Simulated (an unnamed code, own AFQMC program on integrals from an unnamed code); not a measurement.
# ZrS (singlet): quantum Monte Carlo beside coupled cluster, def2-SVP

Aim: compute ZrS (singlet) with auxiliary-field quantum Monte Carlo on the same integrals as coupled cluster, and set the energies side by side.

Method: def2-SVP, frozen cores; program: unnamed code, Gaussian basis, and an in-house AFQMC program on its integrals; all values are calculated.

To be run: PBE (unrestricted); CCSD(T) on RHF; CCSDT(Q) on RHF; r2SCAN (unrestricted); PBE0 (unrestricted); B3LYP (unrestricted); wB97M-V (unrestricted); B2PLYP (unrestricted); CCSDTQ on RHF; CCSD(T) on RHF; CCSD(T) on RHF; PBE (unrestricted); r2SCAN (unrestricted); PBE0 (unrestricted); B3LYP (unrestricted); wB97M-V (unrestricted); B2PLYP (unrestricted); Phaseless AFQMC, CISD trial on RHF; Free-projection AFQMC, CID trial on RHF; UHF; CCSD(T) on UHF; CCSDT(Q) on UHF; CCSDTQ on UHF; Phaseless AFQMC, CISD trial on UHF; Phaseless AFQMC, CISD trial on UHF; Free-projection AFQMC, CID trial on UHF.

5 further runs of the same task are left out: 5 that didn't finish.

**1. What is computed**

The geometry is a PBE0/def2-TZVP stationary point (not a proven minimum) of the parent state, kept for this charge and spin. No spin-orbit coupling is included. Elements past krypton take def2 core potentials.

2 atoms, charge 0, spin multiplicity 1.

Atoms are counted from 1 here; the program's logs count them from 0.

Bond lengths: Zr1–S2 2.183 Å.

**2. PBE (unrestricted)**

File in.yaml:

```yaml
crystal:
  periodic: [false, false, false]
  atoms:
    - {symbol: Zr, position_ang: [0.000000, 0.000000, 0.000000]}
    - {symbol: S, position_ang: [0.000000, 0.000000, 2.182917]}
basis:
  gaussian: {orbitals: def2-SVP}
magnetization: {spin_polarized: true, initial_magnetization: 0}
hamiltonian: {xc: {name: PBE}}
output: {orbitals: {seedname: orbitals}}
```

On the command line:

```
$ dft run in.yaml --threads 1 --pin off --events-out ev --progress --plain --max-ram 8192MiB --backend cpu
```

Log, cut to the lines that bear on the results:

```text
Functional definition: PBE
  name "PBE"
  cite "Perdew, Burke & Ernzerhof, Phys. Rev. Lett. 77, 3865 (1996) doi:10.1103/PhysRevLett.77.3865"
  parent pbe
[...]
483 factors; their error is unknown
[...]
mean field -12106.91657789 eV, -444.9209778746 hartree, gradient 1.2e-5 eV, S^2 0.780505; 10 other end points of the search recorded, 0 dependent functions left out
reference -12106.91661588 eV, -444.9209792707 hartree; 14, 14 occupied and 35, 35 virtual orbitals, 483 factors
Total energy: -12106.91661588 eV, -444.9209792707 hartree
```

Wall time 13 s (1 thread of AMD EPYC 7R13 (Zen 3), shared host).

From the report: ⟨S²⟩ of the determinant 0.781 (pure singlet: 0.00). The determinant is far from a pure spin state, so its energy mixes those of several spin states (harmless only where they are near-degenerate, as at dissociation).

**3. CCSD(T) on RHF**

File in.yaml:

```yaml
crystal:
  periodic: [false, false, false]
  atoms:
    - {symbol: Zr, position_ang: [0.000000, 0.000000, 0.000000]}
    - {symbol: S, position_ang: [0.000000, 0.000000, 2.182917]}
basis:
  gaussian: {orbitals: def2-SVP}
magnetization: {spin_polarized: false}
correlation: {method: ccsd_t, electrons: outside_noble_gas, hamiltonian_folder: ham}
```

On the command line:

```
$ dft run in.yaml --threads 1 --pin off --events-out ev --progress --plain --max-ram 24576MiB --backend cuda --devices 0, --max-vram 18GiB
```

Log, cut to the lines that bear on the results:

```text
Functional definition: HF
  name "HF"
  cite "Fock, Z. Phys. 61, 126 (1930) doi:10.1007/BF01340294"
  parent pbe
[...]
488 factors; integrals over basis functions are off by at most 1.1e-3 eV
[...]
mean field -12078.77267725 eV, -443.8867086029 hartree, gradient 3.0e-6 eV, S^2 0.000000; 8 other end points of the search recorded, 0 dependent functions left out; unrestricted orbitals would lower it
[...]
reference -12078.77267725 eV, -443.8867086029 hartree; 5, 5 occupied and 35, 35 virtual orbitals, 488 factors
second order -5.95254991 eV of doubles, -0.00000000 eV of singles
cycle   1  -6.27135236 eV  change   -2.9e-3 eV  update   4.2e-3
[...]
cycle  10  -6.27612768 eV  change   -1.2e-5 eV  update   5.6e-6
perturbative correction -0.50370118 eV, -0.0185106768 hartree
Total energy: -12085.55250611 eV, -444.1358627179 hartree
```

Wall time 17 s (1 × NVIDIA H100 80GB HBM3 with 1 thread of AMD EPYC 7R13 (Zen 3), shared host).

From the report: correlation -6.7798 eV; T1 0.041; largest double amplitude 0.14.

This run also writes the integrals to the folder ham.

**4. CCSDT(Q) on RHF**

Edit in.yaml of step 3 so:

```diff
@@ -8,2 +8,2 @@
 magnetization: {spin_polarized: false}
-correlation: {method: ccsd_t, electrons: outside_noble_gas, hamiltonian_folder: ham}
+correlation: {method: ccsdt_q, electrons: outside_noble_gas}
```

Launched as before.

Log, cut to the lines that bear on the results:

```text
Functional definition: HF
  name "HF"
  cite "Fock, Z. Phys. 61, 126 (1930) doi:10.1007/BF01340294"
  parent pbe
[...]
826 factors; integrals over basis functions are off by at most 2.0e-7 eV
[...]
mean field -12078.77271446 eV, -443.8867099701 hartree, gradient 4.6e-6 eV, S^2 0.000000; 8 other end points of the search recorded, 0 dependent functions left out; unrestricted orbitals would lower it
[...]
reference -12078.77271446 eV, -443.8867099701 hartree; 5, 5 occupied and 35, 35 virtual orbitals, 826 factors
second order -5.95255626 eV of doubles, -0.00000000 eV of singles
cycle   1  -5.74777830 eV  change    2.0e-1 eV  update   2.0e-1
[...]
cycle  22  -6.81037115 eV  change   -2.8e-7 eV  update   8.4e-7
perturbative correction -0.02725570 eV, -0.0010016283 hartree
Total energy: -12085.61034130 eV, -444.1379881218 hartree
```

It took 21 s on 1 × NVIDIA H100 80GB HBM3 with 1 thread of AMD EPYC 7R13 (Zen 3), shared host.

From the report: correlation -6.8376 eV; T1 0.042; largest double amplitude 0.19.

**5. r2SCAN (unrestricted)**

Edit in.yaml of step 4 so:

```diff
@@ -7,3 +7,3 @@
   gaussian: {orbitals: def2-SVP}
-magnetization: {spin_polarized: false}
-correlation: {method: ccsdt_q, electrons: outside_noble_gas}
+magnetization: {spin_polarized: true, initial_magnetization: 0}
+hamiltonian: {xc: {name: r2SCAN}}
```

On the command line:

```
$ dft run in.yaml --threads 1 --pin off --events-out ev --progress --plain --max-ram 8192MiB --backend cpu
```

Log, cut to the lines that bear on the results:

```text
Functional definition: r2SCAN
  name "r2SCAN"
  cite "Furness, Kaplan, Ning, Perdew & Sun, J. Phys. Chem. Lett. 11, 8208 (2020) doi:10.1021/acs.jpclett.0c02405"
  cite "Furness, Kaplan, Ning, Perdew & Sun, J. Phys. Chem. Lett. 11, 9248 (2020) doi:10.1021/acs.jpclett.0c03077"
  parent r2scan
[...]
483 factors; their error is unknown
[...]
mean field -12111.01876534 eV, -445.0717304827 hartree, gradient 1.3e-5 eV, S^2 0.895166; 12 other end points of the search recorded, 0 dependent functions left out
reference -12111.01879620 eV, -445.0717316169 hartree; 14, 14 occupied and 35, 35 virtual orbitals, 483 factors
Total energy: -12111.01879620 eV, -445.0717316169 hartree
```

Wall time 25 s (1 thread of AMD EPYC 7R13 (Zen 3), shared host).

From the report: ⟨S²⟩ of the determinant 0.895 (pure singlet: 0.00). The determinant is far from a pure spin state, so its energy mixes those of several spin states (harmless only where they are near-degenerate, as at dissociation).

**6. PBE0 (unrestricted)**

Edit in.yaml of step 5 so:

```diff
@@ -8,2 +8,3 @@
 magnetization: {spin_polarized: true, initial_magnetization: 0}
-hamiltonian: {xc: {name: r2SCAN}}
+hamiltonian: {xc: {name: PBE0}}
+output: {orbitals: {seedname: orbitals}}
```

Launched as before.

Log, cut to the lines that bear on the results:

```text
Functional definition: PBE0
  name "PBE0"
  cite "Adamo & Barone, J. Chem. Phys. 110, 6158 (1999) doi:10.1063/1.478522"
  cite "Perdew, Burke & Ernzerhof, Phys. Rev. Lett. 77, 3865 (1996) doi:10.1103/PhysRevLett.77.3865"
  parent pbe
[...]
488 factors; integrals over basis functions are off by at most 1.1e-3 eV
[...]
mean field -12106.92744023 eV, -444.9213770583 hartree, gradient 2.4e-5 eV, S^2 0.817033; 7 other end points of the search recorded, 0 dependent functions left out
reference -12106.92746913 eV, -444.9213781204 hartree; 14, 14 occupied and 35, 35 virtual orbitals, 488 factors
Total energy: -12106.92746913 eV, -444.9213781204 hartree
```

Wall time 4.2 s (1 thread of AMD EPYC 7R13 (Zen 3), shared host).

From the report: ⟨S²⟩ of the determinant 0.817 (pure singlet: 0.00). The determinant is far from a pure spin state, so its energy mixes those of several spin states (harmless only where they are near-degenerate, as at dissociation).

**7. B3LYP (unrestricted)**

Edit in.yaml of step 6 so:

```diff
@@ -8,3 +8,2 @@
 magnetization: {spin_polarized: true, initial_magnetization: 0}
-hamiltonian: {xc: {name: PBE0}}
-output: {orbitals: {seedname: orbitals}}
+hamiltonian: {xc: {name: B3LYP}}
```

The command is unchanged.

Log, cut to the lines that bear on the results:

```text
Functional definition: B3LYP
  name "B3LYP"
  cite "Stephens, Devlin, Chabalowski & Frisch, J. Phys. Chem. 98, 11623 (1994) doi:10.1021/j100096a001"
  cite "Becke, Phys. Rev. A 38, 3098 (1988) doi:10.1103/PhysRevA.38.3098"
  cite "Lee, Yang & Parr, Phys. Rev. B 37, 785 (1988) doi:10.1103/PhysRevB.37.785"
  cite "Vosko, Wilk & Nusair, Can. J. Phys. 58, 1200 (1980) doi:10.1139/p80-159"
[...]
488 factors; integrals over basis functions are off by at most 1.1e-3 eV
[...]
mean field -12111.97954452 eV, -445.1070384666 hartree, gradient 8.9e-6 eV, S^2 0.745993; 10 other end points of the search recorded, 0 dependent functions left out
reference -12111.97973179 eV, -445.1070453486 hartree; 14, 14 occupied and 35, 35 virtual orbitals, 488 factors
Total energy: -12111.97973179 eV, -445.1070453486 hartree
```

Wall time 4.7 s (1 thread of AMD EPYC 7R13 (Zen 3), shared host).

From the report: ⟨S²⟩ of the determinant 0.746 (pure singlet: 0.00). The determinant is far from a pure spin state, so its energy mixes those of several spin states (harmless only where they are near-degenerate, as at dissociation).

**8. wB97M-V (unrestricted)**

Edit in.yaml of step 7 so:

```diff
@@ -8,2 +8,3 @@
 magnetization: {spin_polarized: true, initial_magnetization: 0}
-hamiltonian: {xc: {name: B3LYP}}
+hamiltonian: {xc: {name: wB97M-V}}
+output: {orbitals: {seedname: orbitals}}
```

Launched as before.

Log, cut to the lines that bear on the results:

```text
Functional definition: wB97M-V
  name "wB97M-V"
  cite "Mardirossian & Head-Gordon, J. Chem. Phys. 144, 214110 (2016) doi:10.1063/1.4952647"
  cite "Becke, J. Chem. Phys. 107, 8554 (1997) doi:10.1063/1.475007"
  cite "Vydrov & Van Voorhis, J. Chem. Phys. 133, 244103 (2010) doi:10.1063/1.3521275"
  # Of w^i u^j: cxij and so on, Table III.
[...]
  gx(w, u) = 1 - cx + cx01*u + cx10*w
[...]
488 factors; integrals over basis functions are off by at most 1.1e-3 eV
139 factors; integrals over basis functions are off by at most 6.9e-5 eV
[...]
mean field -12108.08586586 eV, -444.9639484151 hartree, gradient 2.6e-5 eV, S^2 0.547319; 7 other end points of the search recorded, 0 dependent functions left out
reference -12108.08590892 eV, -444.9639499976 hartree; 14, 14 occupied and 35, 35 virtual orbitals, 488 factors
Total energy: -12108.08590892 eV, -444.9639499976 hartree
```

It took 23 s on 1 thread of AMD EPYC 7R13 (Zen 3), shared host.

From the report: ⟨S²⟩ of the determinant 0.547 (pure singlet: 0.00). The determinant is far from a pure spin state, so its energy mixes those of several spin states (harmless only where they are near-degenerate, as at dissociation).

**9. B2PLYP (unrestricted)**

Edit in.yaml of step 8 so:

```diff
@@ -8,3 +8,3 @@
 magnetization: {spin_polarized: true, initial_magnetization: 0}
-hamiltonian: {xc: {name: wB97M-V}}
-output: {orbitals: {seedname: orbitals}}
+hamiltonian: {xc: {name: B2PLYP}}
+correlation: {electrons: outside_noble_gas}
```

The command is unchanged.

Log, cut to the lines that bear on the results:

```text
Functional definition: B2PLYP
  name "B2PLYP"
  cite "Grimme, J. Chem. Phys. 124, 034108 (2006) doi:10.1063/1.2148954"
  cite "Becke, Phys. Rev. A 38, 3098 (1988) doi:10.1103/PhysRevA.38.3098"
  cite "Lee, Yang & Parr, Phys. Rev. B 37, 785 (1988) doi:10.1103/PhysRevB.37.785"
[...]
488 factors; integrals over basis functions are off by at most 1.1e-3 eV
[...]
mean field -12100.88094358 eV, -444.6991724047 hartree, gradient 4.4e-6 eV, S^2 0.813069; 10 other end points of the search recorded, 0 dependent functions left out
9 core orbitals not correlated: weight in the atoms' cores, before any rotation towards them, 0.994 or more for the frozen orbitals, at most 0.004 for the correlated occupied ones
reference -12100.88106091 eV, -444.6991767165 hartree; 5, 5 occupied and 35, 35 virtual orbitals, 488 factors
second order -7.61973519 eV of doubles, -0.00000000 eV of singles
Total energy: -12102.93838941 eV, -444.7747821444 hartree
```

It took 9.5 s on 1 thread of AMD EPYC 7R13 (Zen 3), shared host.

From the report: ⟨S²⟩ of the determinant 0.813 (pure singlet: 0.00). The determinant is far from a pure spin state, so its energy mixes those of several spin states (harmless only where they are near-degenerate, as at dissociation).

**10. CCSDTQ on RHF**

File in.yaml:

```yaml
crystal:
  periodic: [false, false, false]
  atoms:
    - {symbol: Zr, position_ang: [0.000000, 0.000000, 0.000000]}
    - {symbol: S, position_ang: [0.000000, 0.000000, 2.182917]}
basis:
  gaussian: {orbitals: def2-SVP}
magnetization: {spin_polarized: false}
correlation: {method: ccsdtq, electrons: outside_noble_gas}
```

On the command line:

```
$ dft run in.yaml --threads 1 --pin off --events-out ev --progress --plain --max-ram 24576MiB --backend cuda --devices 0, --max-vram 18GiB
```

Log, cut to the lines that bear on the results:

```text
Functional definition: HF
  name "HF"
  cite "Fock, Z. Phys. 61, 126 (1930) doi:10.1007/BF01340294"
  parent pbe
[...]
826 factors; integrals over basis functions are off by at most 2.0e-7 eV
[...]
mean field -12078.77271446 eV, -443.8867099701 hartree, gradient 4.6e-6 eV, S^2 0.000000; 8 other end points of the search recorded, 0 dependent functions left out; unrestricted orbitals would lower it
[...]
9 core orbitals not correlated: weight in the atoms' cores, before any rotation towards them, 0.993 or more for the frozen orbitals, at most 0.005 for the correlated occupied ones
reference -12078.77271446 eV, -443.8867099701 hartree; 5, 5 occupied and 35, 35 virtual orbitals, 826 factors
second order -5.95255626 eV of doubles, -0.00000000 eV of singles
cycle   1  -5.74777830 eV  change    2.0e-1 eV  update   2.0e-1
[...]
cycle  29  -6.83481718 eV  change   -6.0e-7 eV  update   1.1e-6
Total energy: -12085.60753164 eV, -444.1378848687 hartree
```

Wall time 51 s (1 × NVIDIA H100 80GB HBM3 with 1 thread of AMD EPYC 7R13 (Zen 3), shared host).

From the report: correlation -6.8348 eV; T1 0.039; largest double amplitude 0.19.

**11. CCSD(T) on RHF**

Edit in.yaml of step 10 so:

```diff
@@ -6,4 +6,4 @@
 basis:
-  gaussian: {orbitals: def2-SVP}
+  gaussian: {orbitals: def2-TZVPP}
 magnetization: {spin_polarized: false}
-correlation: {method: ccsdtq, electrons: outside_noble_gas}
+correlation: {method: ccsd_t, electrons: outside_noble_gas}
```

The command is unchanged.

Log, cut to the lines that bear on the results:

```text
Functional definition: HF
  name "HF"
  cite "Fock, Z. Phys. 61, 126 (1930) doi:10.1007/BF01340294"
  parent pbe
[...]
617 factors; integrals over basis functions are off by at most 1.2e-3 eV
[...]
mean field -12082.81241015 eV, -444.0351660487 hartree, gradient 3.2e-6 eV, S^2 0.000000; 6 other end points of the search recorded, 0 dependent functions left out; unrestricted orbitals would lower it
[...]
reference -12082.81241015 eV, -444.0351660487 hartree; 5, 5 occupied and 84, 84 virtual orbitals, 617 factors
second order -7.51017541 eV of doubles, -0.00000000 eV of singles
cycle   1  -7.71788715 eV  change   -2.5e-1 eV  update   3.6e-2
[...]
cycle  14  -7.78013610 eV  change    1.5e-6 eV  update   6.8e-6
perturbative correction -0.69426863 eV, -0.0255139016 hartree
Total energy: -12091.28681488 eV, -444.3465946783 hartree
```

Wall time 19 s (1 × NVIDIA H100 80GB HBM3 with 1 thread of AMD EPYC 7R13 (Zen 3), shared host).

From the report: correlation -8.4744 eV; T1 0.037; largest double amplitude 0.13.

(Part 1 of 3 ends here.)
